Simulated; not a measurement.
Write the native input for the program that does the following.

* Task: band structure
* Functional: PBEsol
* Potentials or basis: built-in PAW
* Cutoff: 420 eV (not typed: the program's choice for these potentials)
* k mesh: 10 × 10 × 10
* Occupations: fermi-dirac, width 0.05 eV
* Spin: no spin polarisation
* Path: [["G", "X", "W", "K", "G", "L", "U", "W", "L", "K"], ["U", "X"]]
* Points for each segment of the path: 14

Crystal: ZrB.

```xyz
2
Lattice="0.0000 2.3250 2.3250 2.3250 0.0000 2.3250 2.3250 2.3250 0.0000" Properties=species:S:1:pos:R:3 pbc="T T T"
Zr    0.0000    0.0000    0.0000
B     2.3250    2.3250    2.3250
```

One way to write it, as run:

input.yaml

```yaml
crystal:
  lattice:
    - [0.0, 2.325, 2.325]
    - [2.325, 0.0, 2.325]
    - [2.325, 2.325, 0.0]
  atoms:
    - { symbol: Zr, position: [0.0, 0.0, 0.0] }
    - { symbol: B, position: [0.5, 0.5, 0.5] }
hamiltonian:
  xc: pbesol
  pseudopotentials: { kind: paw }
kpoints:
  mp_grid: { grid: [10, 10, 10] }
  band_path:
    path:
      - [[0.0, 0.0, 0.0], [0.5, 0.0, 0.5], [0.5, 0.25, 0.75], [0.375, 0.375, 0.75], [0.0, 0.0, 0.0], [0.5, 0.5, 0.5], [0.625, 0.25, 0.625], [0.5, 0.25, 0.75], [0.5, 0.5, 0.5], [0.375, 0.375, 0.75]]
      - [[0.625, 0.25, 0.625], [0.5, 0.0, 0.5]]
    npoints: 14
scf:
  occupations: { method: fermi_dirac, width: 0.05 }
  n_extra_bands: 6
output:
  forces: true
  stress: true
  eigenvalues: true
  fatbands: true
  write_density: true
  write_potential: true
  elf: true
  volumetric_format: npy
```

Potentials or basis: built-in PAW.

The run is started by

```sh
$ dft run input.yaml --threads 2 --pin off --max-ram 5632MiB --backend cpu --events-out ev --progress --plain --runs-dir out
```

It gave:

```
Pressure               : 29.2 GPa
Band gap on the k mesh : none (metal or under the smearing width)
```

Caveat: the pressure on the cell as given is tens of GPa; the PAW data sets come from PBE, with cores solved anew for the run's functional, which leaves a small shift of forces and pressure.

Run time: 1.5 s on 2 threads of AMD EPYC 7R43 64-Core Processor (Zen 3), with other jobs on the host, peak memory 0.37 GiB.
